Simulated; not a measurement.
# GeN₂ (triplet): one geometry, many settings at a displaced geometry (v1)

What do other methods and options give for GeN₂ (triplet) at this geometry, and how long do they take?

Program: an electronic-structure code, Gaussian basis. Level of theory: the settings change from run to run. These are calculated values, not measurements.

22 further runs of the same task are left out: 6 that didn't finish, 16 set aside as unsound or not needed.

**1. What is computed**

The geometry is a PBE0/def2-TZVP stationary point (not a proven minimum) with its atoms shifted at random (size 0.040 Å). No spin-orbit coupling is included. The filled d shell of Ge may be among the frozen orbitals whatever the setting's name suggests; the logs give the count.

3 atoms, charge 0, spin multiplicity 3.

Atoms are counted from 1 here; the program's logs count them from 0.

Bond lengths: N1–Ge2 1.727 Å, Ge2–N3 1.760 Å. Angles: N1–Ge2–N3 177.1°.

Geometry (Å):

```
N    -0.0154   -0.0090    1.7371
Ge   -0.0163   -0.0252    0.0105
N     0.0317    0.0342   -1.7476
```

**2. CCSDT on UHF/STO-3G**

in.yaml reads:

```yaml
crystal:
  periodic: [false, false, false]
  atoms:
    - {symbol: N, position_ang: [-0.015433, -0.009008, 1.737140]}
    - {symbol: Ge, position_ang: [-0.016266, -0.025151, 0.010487]}
    - {symbol: N, position_ang: [0.031698, 0.034159, -1.747627]}
basis:
  gaussian: {orbitals: STO-3G}
magnetization: {spin_polarized: true, initial_magnetization: 2}
hamiltonian: {pseudopotentials: {relativity: none}}
correlation: {method: ccsdt, electrons: outside_noble_gas}
output: {forces: true}
```

The run is started by

```
$ dft run in.yaml --threads 1 --pin off --events-out ev --progress --plain --max-ram 2393MiB
```

Log:

```text
Functional definition: HF
  name "HF"
  cite "Fock, Z. Phys. 61, 126 (1930) doi:10.1007/BF01340294"
  parent pbe
  exchange = exact_x
  correlation = 0
396 factors; integrals over basis functions are off by at most 3.6e-8 eV
mean field evaluation 1: about -58746.1031 eV, gradient 2.0e1 eV
mean field evaluation 2: about -58746.1421 eV, gradient 2.0e1 eV
mean field evaluation 4: about -58751.9168 eV, gradient 6.3e0 eV
mean field evaluation 8: about -58753.4134 eV, gradient 3.3e-1 eV
mean field evaluation 16: about -58748.5908 eV, gradient 9.5e0 eV
mean field evaluation 32: about -58750.9406 eV, gradient 1.4e0 eV
mean field evaluation 64: about -58743.6369 eV, gradient 6.7e0 eV
mean field evaluation 96: about -58748.3521 eV, gradient 1.3e-1 eV
mean field evaluation 128: about -58746.9264 eV, gradient 6.3e0 eV
mean field evaluation 160: about -58748.9437 eV, gradient 4.7e0 eV
mean field evaluation 192: about -58744.1001 eV, gradient 2.5e-2 eV
mean field evaluation 224: about -58746.8385 eV, gradient 1.5e1 eV
mean field evaluation 256: about -58745.3898 eV, gradient 7.6e-4 eV
mean field evaluation 288: about -58747.1293 eV, gradient 3.9e-2 eV
mean field evaluation 320: about -58745.3681 eV, gradient 2.3e-3 eV
mean field evaluation 352: about -58751.0893 eV, gradient 2.9e-6 eV
mean field -58753.40496075 eV, -2159.1478078192 hartree, gradient 2.9e-6 eV, S^2 3.309776; 4 other end points of the search recorded, 0 dependent functions left out
determinant -58753.40496075 eV, -2159.1478078192 hartree, with singles and doubles -58756.80754994 eV, -2159.2728506658 hartree
determinant -58751.35035556 eV, -2159.0723024714 hartree, with singles and doubles -58755.63977479 eV, -2159.2299357206 hartree
determinant -58751.08932348 eV, -2159.0627097193 hartree, with singles and doubles -58755.09017967 eV, -2159.2097384725 hartree
16 core orbitals not correlated, not the lowest: weight in the atoms' cores, before any rotation towards them, 0.864 or more for the frozen orbitals, at most 0.061 for the correlated occupied ones
reference -58753.40496075 eV, -2159.1478078192 hartree; 8, 6 occupied and 4, 6 virtual orbitals, 396 factors
second order -1.68896565 eV of doubles, -0.00000000 eV of singles
cycle   1  -2.06177959 eV  change   -3.7e-1 eV  update   1.2e-1
cycle   2  -2.59809458 eV  change   -5.4e-1 eV  update   7.9e-2
cycle   3  -3.21862319 eV  change   -6.2e-1 eV  update   6.3e-2
cycle   4  -3.38654098 eV  change   -1.7e-1 eV  update   3.2e-2
cycle   5  -3.49930605 eV  change   -1.1e-1 eV  update   2.1e-2
cycle   6  -3.61383951 eV  change   -1.1e-1 eV  update   1.3e-2
cycle   7  -3.61817926 eV  change   -4.3e-3 eV  update   7.2e-3
cycle   8  -3.62877973 eV  change   -1.1e-2 eV  update   4.6e-3
cycle   9  -3.64460471 eV  change   -1.6e-2 eV  update   2.4e-3
cycle  10  -3.64599534 eV  change   -1.4e-3 eV  update   1.4e-3
cycle  11  -3.64725218 eV  change   -1.3e-3 eV  update   8.6e-4
cycle  12  -3.64648387 eV  change    7.7e-4 eV  update   5.2e-4
cycle  13  -3.64658242 eV  change   -9.9e-5 eV  update   2.5e-4
cycle  14  -3.64666114 eV  change   -7.9e-5 eV  update   1.4e-4
cycle  15  -3.64685506 eV  change   -1.9e-4 eV  update   8.5e-5
cycle  16  -3.64690306 eV  change   -4.8e-5 eV  update   5.3e-5
cycle  17  -3.64691687 eV  change   -1.4e-5 eV  update   2.8e-5
cycle  18  -3.64690691 eV  change    1.0e-5 eV  update   1.7e-5
cycle  19  -3.64690308 eV  change    3.8e-6 eV  update   9.7e-6
cycle  20  -3.64691263 eV  change   -9.6e-6 eV  update   5.7e-6
cycle  21  -3.64692135 eV  change   -8.7e-6 eV  update   4.0e-6
cycle  22  -3.64692780 eV  change   -6.5e-6 eV  update   2.8e-6
cycle  23  -3.64693224 eV  change   -4.4e-6 eV  update   1.8e-6
cycle  24  -3.64693465 eV  change   -2.4e-6 eV  update   1.1e-6
cycle  25  -3.64693559 eV  change   -9.5e-7 eV  update   6.0e-7
cycle  26  -3.64693667 eV  change   -1.1e-6 eV  update   3.9e-7
cycle  27  -3.64693756 eV  change   -8.8e-7 eV  update   2.6e-7
cycle  28  -3.64693844 eV  change   -8.8e-7 eV  update   1.9e-7
cycle  29  -3.64693879 eV  change   -3.5e-7 eV  update   1.3e-7
the calculation of the forces begins
Total energy: -58757.05189954 eV, -2159.2818303478 hartree
Atom 0 at    -0.015433    -0.009008     1.737140 Å, force    -0.007954    -0.025605    -1.541949 eV/Å
Atom 1 at    -0.016266    -0.025151     0.010487 Å, force     0.049588     0.079320     0.275396 eV/Å
Atom 2 at     0.031698     0.034159    -1.747627 Å, force    -0.041634    -0.053715     1.266553 eV/Å
Dipole moment:    -0.006151    -0.009816    -0.031577 e Å
```

It took 3.5 s on 1 thread of Arm Neoverse V1, shared host.

From the report: ⟨S²⟩ of the determinant 3.310 (pure triplet: 2.00); correlation -3.6469 eV; T1 0.081; largest double amplitude 0.19. The determinant is far from a pure spin state, so its energy mixes those of several spin states (harmless only where they are near-degenerate, as at dissociation).

**3. BCCD on ROHF/6-31G**

in.yaml reads:

```yaml
crystal:
  periodic: [false, false, false]
  atoms:
    - {symbol: N, position_ang: [-0.015433, -0.009008, 1.737140]}
    - {symbol: Ge, position_ang: [-0.016266, -0.025151, 0.010487]}
    - {symbol: N, position_ang: [0.031698, 0.034159, -1.747627]}
basis:
  gaussian: {orbitals: 6-31G}
magnetization: {spin_polarized: false, initial_magnetization: 2}
correlation: {method: bccd, electrons: valence}
scf: {lower_state_search: off}
```

Same command.

Log:

```text
Functional definition: HF
  name "HF"
  cite "Fock, Z. Phys. 61, 126 (1930) doi:10.1007/BF01340294"
  parent pbe
  exchange = exact_x
  correlation = 0
these checks for a lower state are left out or cut short: stability, starts, cluster_reference, orbital_swaps, neighbouring_geometries, increment
520 factors; integrals over basis functions are off by at most 3.6e-4 eV
mean field evaluation 1: about -59415.7898 eV, gradient 2.6e1 eV
mean field evaluation 2: about -59415.8448 eV, gradient 2.6e1 eV
mean field evaluation 4: about -59416.4490 eV, gradient 2.4e1 eV
mean field evaluation 8: about -59417.9640 eV, gradient 9.7e0 eV
mean field evaluation 16: about -59419.5547 eV, gradient 8.1e-3 eV
mean field -59419.55472762 eV, -2183.6283602193 hartree, gradient 2.8e-6 eV, S^2 2.000000; 0 other end points of the search recorded, 0 dependent functions left out
11 core orbitals not correlated: weight in the atoms' cores, before any rotation towards them, 1.000 or more for the frozen orbitals, at most 0.000 for the correlated occupied ones
reference -59419.55472762 eV, -2183.6283602193 hartree; 13, 11 occupied and 23, 25 virtual orbitals, 520 factors
second order -12.97280534 eV of doubles, -0.09545660 eV of singles
cycle   1  -10.49972258 eV  change     2.6e0 eV  update   2.9e-1
cycle   2  -11.76802771 eV  change    -1.3e0 eV  update   2.4e-1
cycle   3  -12.18265173 eV  change   -4.1e-1 eV  update   1.2e-1
cycle   4  -12.48304882 eV  change   -3.0e-1 eV  update   7.2e-2
cycle   5  -12.61032831 eV  change   -1.3e-1 eV  update   5.2e-2
cycle   6  -12.77056166 eV  change   -1.6e-1 eV  update   4.4e-2
cycle   7  -12.67322490 eV  change    9.7e-2 eV  update   3.1e-2
cycle   8  -12.77798993 eV  change   -1.0e-1 eV  update   1.8e-2
cycle   9  -12.71887162 eV  change    5.9e-2 eV  update   1.4e-2
cycle  10  -12.67957162 eV  change    3.9e-2 eV  update   8.7e-3
cycle  11  -12.65430626 eV  change    2.5e-2 eV  update   3.0e-3
cycle  12  -12.66041077 eV  change   -6.1e-3 eV  update   1.3e-3
cycle  13  -12.65287066 eV  change    7.5e-3 eV  update   6.9e-4
cycle  14  -12.65617646 eV  change   -3.3e-3 eV  update   5.6e-4
cycle  15  -12.65690247 eV  change   -7.3e-4 eV  update   2.5e-4
cycle  16  -12.65640969 eV  change    4.9e-4 eV  update   1.2e-4
cycle  17  -12.65645998 eV  change   -5.0e-5 eV  update   7.4e-5
cycle  18  -12.65645759 eV  change    2.4e-6 eV  update   5.4e-5
cycle  19  -12.65645635 eV  change    1.2e-6 eV  update   3.6e-5
cycle  20  -12.65645897 eV  change   -2.6e-6 eV  update   2.4e-5
cycle  21  -12.65644833 eV  change    1.1e-5 eV  update   1.6e-5
Total energy: -59432.21117595 eV, -2184.0934761165 hartree
Checks for a lower state left out: stability, starts, cluster_reference, orbital_swaps, neighbouring_geometries, increment
```

It took 2.4 s on 1 thread of Arm Neoverse V1, shared host.

From the report: correlation -12.6564 eV; largest double amplitude 0.12.

**4. HF/cc-pVDZ**

in.yaml reads:

```yaml
crystal:
  periodic: [false, false, false]
  atoms:
    - {symbol: N, position_ang: [-0.015433, -0.009008, 1.737140]}
    - {symbol: Ge, position_ang: [-0.016266, -0.025151, 0.010487]}
    - {symbol: N, position_ang: [0.031698, 0.034159, -1.747627]}
basis:
  gaussian: {orbitals: cc-pVDZ}
magnetization: {spin_polarized: true, initial_magnetization: 2}
hamiltonian: {xc: hf}
output: {forces: true, orbitals: {seedname: orbitals}}
```

Same command.

Log:

```text
Functional definition: HF
  name "HF"
  cite "Fock, Z. Phys. 61, 126 (1930) doi:10.1007/BF01340294"
  parent pbe
  exchange = exact_x
  correlation = 0
601 factors; integrals over basis functions are off by at most 4.6e-4 eV
mean field evaluation 1: about -59426.3149 eV, gradient 1.9e1 eV
mean field evaluation 2: about -59426.3227 eV, gradient 1.9e1 eV
mean field evaluation 4: about -59430.1601 eV, gradient 6.1e0 eV
mean field evaluation 8: about -59431.4789 eV, gradient 4.2e-1 eV
mean field evaluation 16: about -59431.4887 eV, gradient 2.1e-5 eV
mean field evaluation 32: about -59430.0660 eV, gradient 1.6e-5 eV
mean field evaluation 64: about -59430.9747 eV, gradient 2.8e0 eV
mean field evaluation 96: about -59426.6389 eV, gradient 6.3e0 eV
mean field evaluation 128: about -59429.4521 eV, gradient 7.2e-1 eV
mean field -59431.48868299 eV, -2184.0669249899 hartree, gradient 2.1e-5 eV, S^2 3.155952; 4 other end points of the search recorded, 0 dependent functions left out
the calculation of the forces begins
reference -59431.48868299 eV, -2184.0669249899 hartree; 24, 22 occupied and 31, 33 virtual orbitals, 601 factors
Total energy: -59431.48868299 eV, -2184.0669249899 hartree
Atom 0 at    -0.015433    -0.009008     1.737140 Å, force     0.076375     0.130131     1.350094 eV/Å
Atom 1 at    -0.016266    -0.025151     0.010487 Å, force    -0.166911    -0.265528    -0.757510 eV/Å
Atom 2 at     0.031698     0.034159    -1.747627 Å, force     0.090536     0.135397    -0.592584 eV/Å
Dipole moment:     0.018908     0.029039    -0.035107 e Å
```

Run time: 3.6 s. Hardware: 1 thread of Arm Neoverse V1, shared host.

From the report: ⟨S²⟩ of the determinant 3.156 (pure triplet: 2.00). The determinant is far from a pure spin state, so its energy mixes those of several spin states (harmless only where they are near-degenerate, as at dissociation).

**5. BCCD/cc-pVDZ**

Changes to in.yaml since step 4:

```diff
@@ -9,3 +9,4 @@
 magnetization: {spin_polarized: true, initial_magnetization: 2}
-hamiltonian: {xc: hf}
-output: {forces: true, orbitals: {seedname: orbitals}}
+hamiltonian: {xc: {name: PBE}}
+correlation: {method: bccd, electrons: outside_noble_gas}
+scf: {lower_state_search: off}
```

Launched as before.

Log:

```text
Functional definition: PBE
  name "PBE"
  cite "Perdew, Burke & Ernzerhof, Phys. Rev. Lett. 77, 3865 (1996) doi:10.1103/PhysRevLett.77.3865"
  parent pbe
  parameter kappa = 0.804
  parameter beta = 0.06672455060314922
  exchange = pbe_x(kappa = kappa, mu = beta*pi^2/3)
  correlation = pbe_c(beta = beta)
these checks for a lower state are left out or cut short: stability, starts, cluster_reference, orbital_swaps, neighbouring_geometries, increment
601 factors; integrals over basis functions are off by at most 4.6e-4 eV
mean field evaluation 1: about -59470.4831 eV, gradient 4.4e1 eV
mean field evaluation 2: about -59470.4835 eV, gradient 4.4e1 eV
mean field evaluation 4: about -59437.7628 eV, gradient 8.2e1 eV
mean field evaluation 8: about -59479.9298 eV, gradient 1.8e-1 eV
mean field -59479.93059323 eV, -2185.8471323562 hartree, gradient 2.9e-6 eV, S^2 2.091798; 0 other end points of the search recorded, 0 dependent functions left out
16 core orbitals not correlated: weight in the atoms' cores, before any rotation towards them, 0.990 or more for the frozen orbitals, at most 0.007 for the correlated occupied ones
reference -59428.23981303 eV, -2183.9475312211 hartree; 8, 6 occupied and 31, 33 virtual orbitals, 601 factors
second order -13.53062160 eV of doubles, -1.22612204 eV of singles
cycle   1  -11.46039207 eV  change     1.4e0 eV  update   1.8e-1
cycle   2  -12.47153741 eV  change    -1.0e0 eV  update   7.5e-2
cycle   3  -12.32740935 eV  change    1.4e-1 eV  update   3.3e-2
cycle   4  -12.40859894 eV  change   -8.1e-2 eV  update   1.7e-2
cycle   5  -12.47693009 eV  change   -6.8e-2 eV  update   1.1e-2
cycle   6  -12.47306137 eV  change    3.9e-3 eV  update   4.7e-3
cycle   7  -12.47035892 eV  change    2.7e-3 eV  update   2.5e-3
cycle   8  -12.47296043 eV  change   -2.6e-3 eV  update   1.5e-3
cycle   9  -12.47307675 eV  change   -1.2e-4 eV  update   8.5e-4
cycle  10  -12.47214401 eV  change    9.3e-4 eV  update   5.4e-4
cycle  11  -12.47194459 eV  change    2.0e-4 eV  update   2.8e-4
cycle  12  -12.47212413 eV  change   -1.8e-4 eV  update   1.8e-4
cycle  13  -12.47182144 eV  change    3.0e-4 eV  update   1.2e-4
cycle  14  -12.47176934 eV  change    5.2e-5 eV  update   8.8e-5
cycle  15  -12.47178104 eV  change   -1.2e-5 eV  update   5.9e-5
cycle  16  -12.47190276 eV  change   -1.2e-4 eV  update   3.2e-5
cycle  17  -12.47192723 eV  change   -2.4e-5 eV  update   2.0e-5
cycle  18  -12.47190443 eV  change    2.3e-5 eV  update   9.4e-6
cycle  19  -12.47188789 eV  change    1.7e-5 eV  update   5.3e-6
cycle  20  -12.47188498 eV  change    2.9e-6 eV  update   3.1e-6
cycle  21  -12.47188848 eV  change   -3.5e-6 eV  update   1.8e-6
WARN: these amplitudes may be one of several solutions (largest doubles amplitude 0.11, level shift 3.34 eV)
Total energy: -59440.71170151 eV, -2184.4058646691 hartree
Checks for a lower state left out: stability, starts, cluster_reference, orbital_swaps, neighbouring_geometries, increment
```

Wall time 3.8 s (1 thread of Arm Neoverse V1, shared host).

From the report: ⟨S²⟩ of the determinant 2.092 (pure triplet: 2.00); correlation -12.4719 eV; largest double amplitude 0.11. The report flags that the cluster equations may have other roots.

**6. CCSD(T) on ROHF/cc-pVDZ**

in.yaml reads:

```yaml
crystal:
  periodic: [false, false, false]
  atoms:
    - {symbol: N, position_ang: [-0.015433, -0.009008, 1.737140]}
    - {symbol: Ge, position_ang: [-0.016266, -0.025151, 0.010487]}
    - {symbol: N, position_ang: [0.031698, 0.034159, -1.747627]}
basis:
  gaussian: {orbitals: cc-pVDZ}
magnetization: {spin_polarized: false, initial_magnetization: 2}
correlation: {method: ccsd_t, electrons: valence}
scf: {lower_state_search: off}
```

The command is unchanged.

Log:

```text
Functional definition: HF
  name "HF"
  cite "Fock, Z. Phys. 61, 126 (1930) doi:10.1007/BF01340294"
  parent pbe
  exchange = exact_x
  correlation = 0
these checks for a lower state are left out or cut short: stability, starts, cluster_reference, orbital_swaps, neighbouring_geometries, increment
601 factors; integrals over basis functions are off by at most 4.6e-4 eV
mean field evaluation 1: about -59425.7437 eV, gradient 2.5e1 eV
mean field evaluation 2: about -59425.7516 eV, gradient 2.5e1 eV
mean field evaluation 4: about -59426.1321 eV, gradient 2.4e1 eV
mean field evaluation 8: about -59427.7337 eV, gradient 8.6e0 eV
mean field evaluation 16: about -59429.1509 eV, gradient 5.6e-3 eV
mean field -59429.15089952 eV, -2183.9810130320 hartree, gradient 1.0e-5 eV, S^2 2.000000; 0 other end points of the search recorded, 0 dependent functions left out
11 core orbitals not correlated: weight in the atoms' cores, before any rotation towards them, 1.000 or more for the frozen orbitals, at most 0.000 for the correlated occupied ones
reference -59429.15089952 eV, -2183.9810130320 hartree; 13, 11 occupied and 31, 33 virtual orbitals, 601 factors
second order -11.94631540 eV of doubles, -0.13808539 eV of singles
cycle   1  -10.51639704 eV  change     1.6e0 eV  update   2.9e-1
cycle   2  -11.61953212 eV  change    -1.1e0 eV  update   1.9e-1
cycle   3  -11.86562521 eV  change   -2.5e-1 eV  update   9.1e-2
cycle   4  -12.08457618 eV  change   -2.2e-1 eV  update   6.2e-2
cycle   5  -12.19822970 eV  change   -1.1e-1 eV  update   4.4e-2
cycle   6  -12.35164212 eV  change   -1.5e-1 eV  update   3.2e-2
cycle   7  -12.34339448 eV  change    8.2e-3 eV  update   2.0e-2
cycle   8  -12.39480244 eV  change   -5.1e-2 eV  update   8.2e-3
cycle   9  -12.40514473 eV  change   -1.0e-2 eV  update   3.2e-3
cycle  10  -12.39254787 eV  change    1.3e-2 eV  update   2.0e-3
cycle  11  -12.40445087 eV  change   -1.2e-2 eV  update   1.4e-3
cycle  12  -12.40248921 eV  change    2.0e-3 eV  update   8.2e-4
cycle  13  -12.40072177 eV  change    1.8e-3 eV  update   3.5e-4
cycle  14  -12.40193438 eV  change   -1.2e-3 eV  update   1.8e-4
cycle  15  -12.40213805 eV  change   -2.0e-4 eV  update   8.3e-5
cycle  16  -12.40205574 eV  change    8.2e-5 eV  update   4.7e-5
cycle  17  -12.40214029 eV  change   -8.5e-5 eV  update   2.7e-5
cycle  18  -12.40212413 eV  change    1.6e-5 eV  update   1.3e-5
perturbative correction -0.90678813 eV, -0.0333238491 hartree
Total energy: -59442.45981178 eV, -2184.4701065366 hartree
Checks for a lower state left out: stability, starts, cluster_reference, orbital_swaps, neighbouring_geometries, increment
```

Wall time 3.9 s (1 thread of Arm Neoverse V1, shared host).

From the report: correlation -13.3089 eV; T1 0.097; largest double amplitude 0.13.

**7. CCSD on ROHF/STO-3G**

Changes to in.yaml since step 6:

```diff
@@ -7,5 +7,5 @@
 basis:
-  gaussian: {orbitals: cc-pVDZ}
+  gaussian: {orbitals: STO-3G}
 magnetization: {spin_polarized: false, initial_magnetization: 2}
-correlation: {method: ccsd_t, electrons: valence}
+correlation: {method: ccsd, electrons: all, diis_vectors: 2}
 scf: {lower_state_search: off}
```

The command is unchanged.

Log:

```text
Functional definition: HF
  name "HF"
  cite "Fock, Z. Phys. 61, 126 (1930) doi:10.1007/BF01340294"
  parent pbe
  exchange = exact_x
  correlation = 0
these checks for a lower state are left out or cut short: stability, starts, cluster_reference, orbital_swaps, neighbouring_geometries, increment
310 factors; integrals over basis functions are off by at most 3.8e-5 eV
mean field evaluation 1: about -58745.1754 eV, gradient 2.6e1 eV
mean field evaluation 2: about -58745.2126 eV, gradient 2.6e1 eV
mean field evaluation 4: about -58747.3222 eV, gradient 1.7e1 eV
mean field evaluation 8: about -58748.2340 eV, gradient 4.2e0 eV
mean field evaluation 16: about -58749.8443 eV, gradient 5.4e-6 eV
mean field -58749.84426989 eV, -2159.0169548437 hartree, gradient 2.0e-6 eV, S^2 2.000000; 0 other end points of the search recorded, 0 dependent functions left out
reference -58749.84426989 eV, -2159.0169548437 hartree; 24, 22 occupied and 4, 6 virtual orbitals, 310 factors
second order -7.11664333 eV of doubles, -0.10751713 eV of singles
cycle   1  -5.21442736 eV  change     1.9e0 eV  update   2.5e-1
cycle   2  -6.17732062 eV  change   -9.6e-1 eV  update   1.5e-1
cycle   3  -6.51302552 eV  change   -3.4e-1 eV  update   7.0e-2
cycle   4  -6.69580696 eV  change   -1.8e-1 eV  update   4.9e-2
cycle   5  -6.98877022 eV  change   -2.9e-1 eV  update   3.7e-2
cycle   6  -7.01264848 eV  change   -2.4e-2 eV  update   2.7e-2
cycle   7  -7.12490635 eV  change   -1.1e-1 eV  update   2.1e-2
cycle   8  -7.17947170 eV  change   -5.5e-2 eV  update   1.6e-2
cycle   9  -7.16085047 eV  change    1.9e-2 eV  update   1.1e-2
cycle  10  -7.15713151 eV  change    3.7e-3 eV  update   7.9e-3
cycle  11  -7.14477958 eV  change    1.2e-2 eV  update   5.0e-3
cycle  12  -7.14454700 eV  change    2.3e-4 eV  update   3.5e-3
cycle  13  -7.14320327 eV  change    1.3e-3 eV  update   2.4e-3
cycle  14  -7.14561919 eV  change   -2.4e-3 eV  update   1.4e-3
cycle  15  -7.14871029 eV  change   -3.1e-3 eV  update   9.0e-4
cycle  16  -7.15106526 eV  change   -2.4e-3 eV  update   6.0e-4
cycle  17  -7.15283821 eV  change   -1.8e-3 eV  update   3.9e-4
cycle  18  -7.15357133 eV  change   -7.3e-4 eV  update   2.7e-4
cycle  19  -7.15473735 eV  change   -1.2e-3 eV  update   1.9e-4
cycle  20  -7.15470418 eV  change    3.3e-5 eV  update   1.1e-4
cycle  21  -7.15478153 eV  change   -7.7e-5 eV  update   8.0e-5
cycle  22  -7.15461723 eV  change    1.6e-4 eV  update   5.2e-5
cycle  23  -7.15454738 eV  change    7.0e-5 eV  update   3.7e-5
cycle  24  -7.15437562 eV  change    1.7e-4 eV  update   3.0e-5
cycle  25  -7.15431420 eV  change    6.1e-5 eV  update   2.3e-5
cycle  26  -7.15423566 eV  change    7.9e-5 eV  update   1.8e-5
cycle  27  -7.15418523 eV  change    5.0e-5 eV  update   1.4e-5
cycle  28  -7.15415537 eV  change    3.0e-5 eV  update   9.6e-6
cycle  29  -7.15415219 eV  change    3.2e-6 eV  update   7.1e-6
WARN: these amplitudes may be one of several solutions (largest doubles amplitude 0.20, level shift 0.31 eV)
Total energy: -58756.99842207 eV, -2159.2798650873 hartree
Checks for a lower state left out: stability, starts, cluster_reference, orbital_swaps, neighbouring_geometries, increment
```

Wall time 1.3 s (1 thread of Arm Neoverse V1, shared host).

From the report: correlation -7.1542 eV; T1 0.058; largest double amplitude 0.20. The report flags that the cluster equations may have other roots.

(Part 1 of 2 ends here.)
